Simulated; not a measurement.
# Pt: a trial structure relaxed, part 4 of 4

Aim: relax Pt from this start, C type (P6_3/mmc, No. 194), and see where it ends.

DFT PBE, scalar-relativistic, plane waves, PAW. Earlier steps stand in the parts before.

## 5. Relaxation repeated

A COD entry behind a cell of this session may itself be a prediction, so a difference from it is no test against experiment.

Input file input.yaml:

```yaml
crystal:
  lattice:
    - [2.7366074321, 0.0, 0.0]
    - [-1.368303716, 2.3699715564, 0.0]
    - [0.0, 0.0, 20.0504738061]
  atoms:
    - { symbol: Pt, position: [0.0, 0.0, 0.0655256145] }
    - { symbol: Pt, position: [0.0, 0.0, 0.5655256145] }
    - { symbol: Pt, position: [0.0, 0.0, 0.4344743855] }
    - { symbol: Pt, position: [0.0, 0.0, 0.9344743855] }
    - { symbol: Pt, position: [0.3333333333, 0.6666666667, 0.1845395045] }
    - { symbol: Pt, position: [0.6666666667, 0.3333333333, 0.6845395045] }
    - { symbol: Pt, position: [0.3333333333, 0.6666666667, 0.3154604955] }
    - { symbol: Pt, position: [0.6666666667, 0.3333333333, 0.8154604955] }
basis:
  ecutwfc: 420
kpoints:
  mp_grid: { grid: [15, 15, 2] }
hamiltonian:
  xc: pbe
scf:
  occupations: { method: gaussian, width: 0.1 }
output:
  forces: true
  stress: true
  eigenvalues: true
relax:
  adjacent_minimum: "off"
  f_tol: 0.01
  max_steps: 80
  cell: { stress_tol: 0.05 }
```

What it wrote:

```text
Warning: RAYON_NUM_THREADS=1 ignored (pool sized by the plan → 1); use --threads N
Engine: dft, x86_64-unknown-linux-gnu
Pseudopotentials: kind: paw
Pseudopotential: Pt, paw, valence charge 18, recommended cutoff 420 eV (normal), Pt.paw
Functional definition: PBE
  parameter kappa = 0.804
  parameter beta = 0.06672455060314922
  exchange = pbe_x(kappa = kappa, mu = beta*pi^2/3)
  correlation = pbe_c(beta = beta)
Crystal: 8 atoms, lattice volume = 130.041 Å³
Basis set: ecut = 420 eV, 2533 PW (Γ), exchange–correlation on 40×40×270 points (8 copies of the dense FFT grid, shifted against one another)
Bands: 87, of which v1, the nominal top of the filled ones, is band 72 counted from 1 (71 counted from 0)
Symmetry: 24 space group operations
Space group: P63/mmc (ITA 194), of the structure as read, at distance tolerance 5.1e-5 Å
k-points: 54 of 450
Non-local potential: Pt, projectors of the file, l = 0: 3, l = 1: 2, l = 2: 2, l = 3: 1
PAW form: soft (Blöchl's): semilocal exchange-correlation on the pseudo side does not see the compensation charge
PAW one-centre angular grid: Pt, 590 points (default); XC on 64 Gauss nodes
Initial density: superposition of atomic densities (neutral atoms: chi_scale 0, normalization atom), corrected by the library's trained network
Initial wavefunctions: pseudopotential atomic-orbital guess
Functional: x = pbe(κ = 0.804, μ = 0.2195149727645171), c = pbe(β = 0.06672455060314922)
SCF iter   1: F=—  HF=-100183.518271 eV  |F-HF|=—  |Δ(HF+E_count)|=         —  Δρ=7.32e-3  dr2=1.90e-2  ethr=1.77e-3  ⟨swp⟩=5.2  Hψ=15553  notcnv=0  defer=114
preconditioner: auto → Kerker (q_TF=auto, 2.775 Å⁻¹)  [metal: Δε(μ)=0.015 eV  Ē_g=8.489 eV  σ=0.100 eV  W_gap=0.09  n_scr=46 (ndim 8)  ℏωp=29.1 eV  f_vac=0.000  D(μ)=13.45/eV (n_scr^D=152)]
SCF iter   2: F=—  HF=-100183.524696 eV  |F-HF|=—  |Δ(HF+E_count)|=   6.42e-3  Δρ=3.87e-3  dr2=5.50e-3  ethr=1.32e-5  ⟨swp⟩=2.0  Hψ=6574  notcnv=0  defer=133
SCF iter   3: F=—  HF=-100183.526351 eV  |F-HF|=—  |Δ(HF+E_count)|=   1.66e-3  Δρ=4.65e-4  dr2=1.32e-4  ethr=3.82e-6  ⟨swp⟩=2.3  Hψ=7039  notcnv=0  defer=133
SCF iter   4: F=—  HF=-100183.526407 eV  |F-HF|=—  |Δ(HF+E_count)|=   5.56e-5  Δρ=8.08e-5  dr2=1.02e-5  ethr=9.19e-8  ⟨swp⟩=2.1  Hψ=6094  notcnv=0  defer=133
SCF iter   5: F=—  HF=-100183.526433 eV  |F-HF|=—  |Δ(HF+E_count)|=   2.58e-5  Δρ=2.42e-5  dr2=1.18e-6  ethr=7.11e-9  ⟨swp⟩=2.4  Hψ=5979  notcnv=0  defer=133
SCF iter   6: F=-100183.526432 eV  HF=-100183.526433 eV  |F-HF|=4.95e-8  |Δ(HF+E_count)|=   6.28e-8  Δρ=5.73e-6  dr2=8.19e-8  ethr=6.94e-11  ⟨swp⟩=8.2  Hψ=19634  notcnv=0
SCF 1 converged in 6 iterations: F = -100183.526432 eV  dr2 = 8.19e-8
relax step   1: F+E_penalty+E_count = -100183.52643245 eV  Δ(F+E_penalty+E_count) = +0.000e0 eV  max|allowed force component| = 1.750e-2 eV/Å  Δτ_max = 0.0000 Å  P = +0.121 GPa  Ω = 130.041 Å³  (6 SCF iters, dr2 threshold 1.00e-7 eV, accepted)
Crystal: 8 atoms, lattice volume = 130.150 Å³
Initial density: handed on by an earlier stage of this run
Initial wavefunctions: those handed on with the density
iter 1 solved again at ethr=1.67e-6 eV; its pass at ethr=3.10e-3 eV (dr2=2.40e-3 eV) is discarded
SCF iter   1: F=—  HF=-100183.528211 eV  |F-HF|=—  |Δ(HF+E_count)|=         —  Δρ=1.65e-3  dr2=1.28e-3  ethr=1.67e-6  ⟨swp⟩=2.3  Hψ=18718  notcnv=0
preconditioner: auto → Kerker (q_TF=auto, 2.775 Å⁻¹)  [metal: Δε(μ)=0.004 eV  Ē_g=8.477 eV  σ=0.100 eV  W_gap=0.02  n_scr=46 (ndim 8)  ℏωp=29.1 eV  f_vac=0.000  D(μ)=13.41/eV (n_scr^D=152)]
SCF iter   2: F=—  HF=-100183.528044 eV  |F-HF|=—  |Δ(HF+E_count)|=   1.67e-4  Δρ=7.76e-4  dr2=3.29e-4  ethr=8.87e-7  ⟨swp⟩=1.0  Hψ=4698  notcnv=0
SCF iter   3: F=—  HF=-100183.528006 eV  |F-HF|=—  |Δ(HF+E_count)|=   3.82e-5  Δρ=1.00e-4  dr2=1.78e-5  ethr=2.29e-7  ⟨swp⟩=1.2  Hψ=4949  notcnv=0
SCF iter   4: F=—  HF=-100183.528005 eV  |F-HF|=—  |Δ(HF+E_count)|=   8.79e-7  Δρ=1.88e-5  dr2=1.33e-6  ethr=1.24e-8  ⟨swp⟩=1.9  Hψ=6192  notcnv=0
iter 5 did not close the SCF: its close was put off for the readings that it lacked (scf_convergence_deferred on its scf_iter line)
SCF iter   5: F=-100183.528005 eV  HF=-100183.528005 eV  |F-HF|=1.65e-7  |Δ(HF+E_count)|=   1.31e-7  Δρ=6.58e-6  dr2=1.86e-7  ethr=9.23e-10  ⟨swp⟩=2.4  Hψ=7435  notcnv=0
SCF iter   6: F=-100183.528005 eV  HF=-100183.528005 eV  |F-HF|=7.03e-9  |Δ(HF+E_count)|=   1.41e-8  Δρ=1.67e-6  dr2=9.49e-9  ethr=1.29e-10  ⟨swp⟩=2.1  Hψ=12058  notcnv=0
SCF 2 converged in 6 iterations: F = -100183.528005 eV  dr2 = 9.49e-9
relax step   2: F+E_penalty+E_count = -100183.52800509 eV  Δ(F+E_penalty+E_count) = -1.573e-3 eV  max|allowed force component| = 2.984e-2 eV/Å  Δτ_max = 0.0042 Å  P = -0.169 GPa  Ω = 130.150 Å³  energy of the carried Pulay correction = -4.962e-5 eV  (6 SCF iters, dr2 threshold 8.00e-7 eV, accepted)
Crystal: 8 atoms, lattice volume = 129.990 Å³
iter 1 solved again at ethr=8.18e-8 eV; its pass at ethr=3.10e-3 eV (dr2=1.18e-4 eV) is discarded
SCF iter   1: F=—  HF=-100183.528237 eV  |F-HF|=—  |Δ(HF+E_count)|=         —  Δρ=4.42e-4  dr2=1.21e-4  ethr=8.18e-8  ⟨swp⟩=2.2  Hψ=17110  notcnv=0
preconditioner: auto → Kerker (q_TF=auto, 2.775 Å⁻¹)  [metal: Δε(μ)=0.014 eV  Ē_g=8.488 eV  σ=0.100 eV  W_gap=0.08  n_scr=46 (ndim 8)  ℏωp=29.1 eV  f_vac=0.000  D(μ)=13.43/eV (n_scr^D=152)]
SCF iter   2: F=—  HF=-100183.528234 eV  |F-HF|=—  |Δ(HF+E_count)|=   3.09e-6  Δρ=2.39e-4  dr2=4.72e-5  ethr=8.18e-8  ⟨swp⟩=1.0  Hψ=4698  notcnv=0
SCF iter   3: F=—  HF=-100183.528212 eV  |F-HF|=—  |Δ(HF+E_count)|=   2.25e-5  Δρ=1.70e-5  dr2=1.35e-6  ethr=3.28e-8  ⟨swp⟩=1.0  Hψ=4698  notcnv=0
SCF iter   4: F=—  HF=-100183.528212 eV  |F-HF|=—  |Δ(HF+E_count)|=   1.25e-7  Δρ=4.68e-6  dr2=1.43e-7  ethr=9.37e-10  ⟨swp⟩=1.0  Hψ=4698  notcnv=0
iter 5 did not close the SCF: its close was put off for the readings that it lacked (scf_convergence_deferred on its scf_iter line)
SCF iter   5: F=-100183.528212 eV  HF=-100183.528212 eV  |F-HF|=2.52e-9  |Δ(HF+E_count)|=   9.44e-9  Δρ=1.65e-6  dr2=4.61e-9  ethr=9.96e-11  ⟨swp⟩=1.2  Hψ=4708  notcnv=0
SCF iter   6: F=-100183.528212 eV  HF=-100183.528212 eV  |F-HF|=8.88e-10  |Δ(HF+E_count)|=  6.69e-10  Δρ=4.44e-7  dr2=1.11e-9  ethr=3.20e-12  ⟨swp⟩=1.3  Hψ=12109  notcnv=0
SCF 3 converged in 6 iterations: F = -100183.528212 eV  dr2 = 1.11e-9
relax step   3: F+E_penalty+E_count = -100183.52821162 eV  Δ(F+E_penalty+E_count) = -2.065e-4 eV  max|allowed force component| = 6.529e-3 eV/Å  Δτ_max = 0.0022 Å  P = +0.114 GPa  Ω = 129.990 Å³  energy of the carried Pulay correction = +2.313e-5 eV  (6 SCF iters, dr2 threshold 8.25e-8 eV, accepted)
Step cancelled. What follows is not a result of the run: it is the report of the last solve that finished, which converged after 6 SCF iterations.
Free energy (F): -100183.528212 eV
Harris-Foulkes:  -100183.528212 eV  (|F-HF|=8.88e-10)
Internal energy: -100183.461081 eV  (E = F + TS)
E sigma→0 (E₀):  -100183.494646 eV
Entropy (-TS):   -0.067131 eV (-8.391 meV/atom)
Fermi energy:    21.280868 eV
--- Per-component energies (eV) ---
  E_band       = -1313.230946
  E_kinetic    = 5096.303983
  E_local      = -12766.411241  (includes V_loc(G=0)·N_el)
  E_nonlocal   = 1597.611712
  E_hartree    = 4743.966193
  E_xc         = -2092.488611
  E_vxc        = -2420.245118  (∫ρ·V_xc dr)
  E_paw        = -75631.734262  (= ΣΔE_a)
  E_vpaw       = -2308.424521  (= ΣTr[D̂ρ^β])
  E_aug_tail   = 0.001566  (compensation charges beyond the density's cutoff)
  E_ewald      = -21130.710421
  E_smearing   = -0.067131  (= −TS)
  E_closure    = 0.000000  (closes the sum)
  Σ components = -100183.528212   (vs F -100183.528212, Δ=0.00e0)
--- Forces (eV/Å), atoms counted from 1 ---
  atom   1  Pt    -0.00000000     0.00000000    -0.00019932
  atom   2  Pt    -0.00000000    -0.00000000    -0.00019932
  atom   3  Pt    -0.00000000     0.00000000     0.00019932
  atom   4  Pt    -0.00000000    -0.00000000     0.00019932
  atom   5  Pt    -0.00000000    -0.00000000    -0.00652903
  atom   6  Pt     0.00000000     0.00000000    -0.00652903
  atom   7  Pt    -0.00000000    -0.00000000     0.00652903
  atom   8  Pt     0.00000000     0.00000000     0.00652903
  max |Σ_I F_I| component: 3.24e-17 eV/Å
--- Stress (GPa, compression-positive) ---
        0.021081       0.000000      -0.000000
       -0.000000       0.021081       0.000000
       -0.000000       0.000000       0.082434
  P = ⅓ Tr σ = 0.0415 GPa (0.415 kbar)
--- Band table (eV; the first three rows and the last of 54) ---
  k-point 0: bands = ["-77.1618", "-77.1595", "-77.1568", "-77.1503", "-77.1492", "-77.1427", "-77.1401", "-77.1378", "-31.5458", "-31.4900", "-31.4856", "-31.3674", "-31.3185", "-31.2021", "-31.2021", "-31.1973", "-31.1973", "-31.1972", "-31.1951", "-31.1951", "-31.1945", "-31.1835", "-31.1835", "-31.1799", "-31.1799", "-31.1682", "-31.1682", "-31.1662", "-31.1662", "-31.1612", "-31.1612", "-31.1357", "11.7157", "12.1627", "12.1666", "13.0126", "13.4394", "14.0554", "14.0559", "14.3530", "16.1167", "16.3059", "16.3115", "16.4188", "17.7355", "17.7355", "17.7825", "17.7825", "17.7923", "17.7923", "17.8353", "17.8897", "17.8897", "17.9434", "17.9434", "18.0275", "18.0275", "18.0621", "18.0621", "18.0969", "18.0969", "18.8785", "18.8791", "19.4482", "19.4482", "19.6600", "19.6600", "19.6716", "19.6716", "20.1659", "20.1659", "20.3243", "20.3417", "20.3417", "20.9161", "20.9161", "20.9230", "20.9230", "21.2172", "21.2172", "25.4792", "27.7032", "27.7115", "30.9909", "32.0157", "35.0536", "35.0721"]
  k-point 1: bands = ["-77.1610", "-77.1610", "-77.1541", "-77.1541", "-77.1454", "-77.1454", "-77.1386", "-77.1386", "-31.5308", "-31.5308", "-31.4242", "-31.4242", "-31.2610", "-31.2610", "-31.2006", "-31.2006", "-31.2006", "-31.2006", "-31.1896", "-31.1896", "-31.1896", "-31.1896", "-31.1738", "-31.1738", "-31.1738", "-31.1738", "-31.1627", "-31.1627", "-31.1627", "-31.1627", "-31.1514", "-31.1514", "11.8329", "11.8329", "12.6406", "12.6406", "13.7351", "13.7351", "14.2718", "14.2718", "16.1791", "16.1791", "16.4003", "16.4003", "17.7495", "17.7495", "17.7495", "17.7495", "17.8419", "17.8419", "17.8419", "17.8419", "17.9900", "17.9900", "17.9900", "17.9900", "18.0836", "18.0836", "18.0836", "18.0836", "18.1128", "18.1128", "19.5037", "19.5037", "19.5037", "19.5037", "19.8280", "19.8280", "19.9184", "19.9184", "19.9184", "19.9184", "20.6117", "20.6117", "20.6117", "20.6117", "21.1380", "21.1380", "21.1380", "21.1380", "26.1656", "26.1656", "29.5273", "29.5273", "33.4120", "33.4120", "36.2998"]
  k-point 2: bands = ["-77.1605", "-77.1583", "-77.1556", "-77.1493", "-77.1480", "-77.1416", "-77.1390", "-77.1368", "-31.5419", "-31.4870", "-31.4825", "-31.3675", "-31.3155", "-31.2196", "-31.2188", "-31.2168", "-31.2069", "-31.2023", "-31.2019", "-31.1998", "-31.1980", "-31.1925", "-31.1902", "-31.1882", "-31.1850", "-31.1839", "-31.1832", "-31.1781", "-31.1722", "-31.1702", "-31.1651", "-31.1343", "11.8785", "12.3250", "12.3288", "13.1729", "13.6054", "14.2165", "14.2169", "14.5185", "16.1722", "16.3523", "16.3569", "16.3796", "17.6388", "17.6781", "17.6869", "17.7771", "17.8380", "17.8524", "17.8596", "17.9038", "17.9159", "17.9633", "17.9669", "17.9937", "18.0069", "18.0629", "18.1385", "18.1774", "18.2121", "18.4863", "18.5160", "19.1355", "19.3926", "19.4043", "19.6186", "19.6295", "19.8975", "19.9117", "20.1632", "20.2052", "20.2944", "20.9092", "20.9152", "20.9868", "20.9976", "21.2012", "21.2211", "21.4723", "25.5089", "27.8444", "27.8522", "31.2192", "32.1247", "35.2415", "35.2582"]
  k-point 53: bands = ["-77.1284", "-77.1284", "-77.1248", "-77.1248", "-77.1159", "-77.1159", "-77.1125", "-77.1125", "-31.4979", "-31.4979", "-31.4972", "-31.4972", "-31.4941", "-31.4941", "-31.4794", "-31.4794", "-31.4761", "-31.4761", "-31.4685", "-31.4685", "-31.4460", "-31.4460", "-31.4359", "-31.4359", "-31.3725", "-31.3725", "-31.3688", "-31.3688", "-31.1673", "-31.1673", "-31.1638", "-31.1638", "16.0356", "16.0356", "16.0481", "16.0481", "16.0546", "16.0546", "16.3986", "16.3986", "16.7381", "16.7381", "16.7714", "16.7714", "17.0669", "17.0669", "17.1018", "17.1018", "17.1070", "17.1070", "17.1362", "17.1362", "18.4726", "18.4726", "18.5232", "18.5232", "18.5453", "18.5453", "18.6125", "18.6125", "18.9903", "18.9903", "19.1262", "19.1262", "19.3225", "19.3225", "19.9390", "19.9390", "21.3577", "21.3577", "21.3611", "21.3611", "25.7327", "25.7327", "25.7499", "25.7499", "26.8911", "26.8911", "26.9945", "26.9945", "27.9978", "27.9978", "28.0307", "28.0307", "28.8347", "28.8347", "29.7097"]
End of that report.
Error: SIGTERM received: cancelled by the caller after 3 completed ionic steps
```

Run time: 1.8 min. Hardware: 1 thread of an x86-64 CPU, shared host.

Time ran out before the run ended; nothing from it is used below.

## 6. Results

This closing draws on all 4 parts. Changes of volume or cell count from the first structure of part 1.

| quantity | value |
| --- | --- |
| cell | a = 2.737 Å, b = 2.737 Å, c = 20.050 Å, α = 90.00°, β = 90.00°, γ = 120.00° |
| space group | P6_3/mmc (No. 194) |
| volume | 16.26 Å³/atom |
| gap on the mesh | none (metal) |

The space group stayed P6_3/mmc, and from the first guess the volume went from 14.14 to 16.26 Å³/atom. Spin-orbit coupling is left out for Pt.
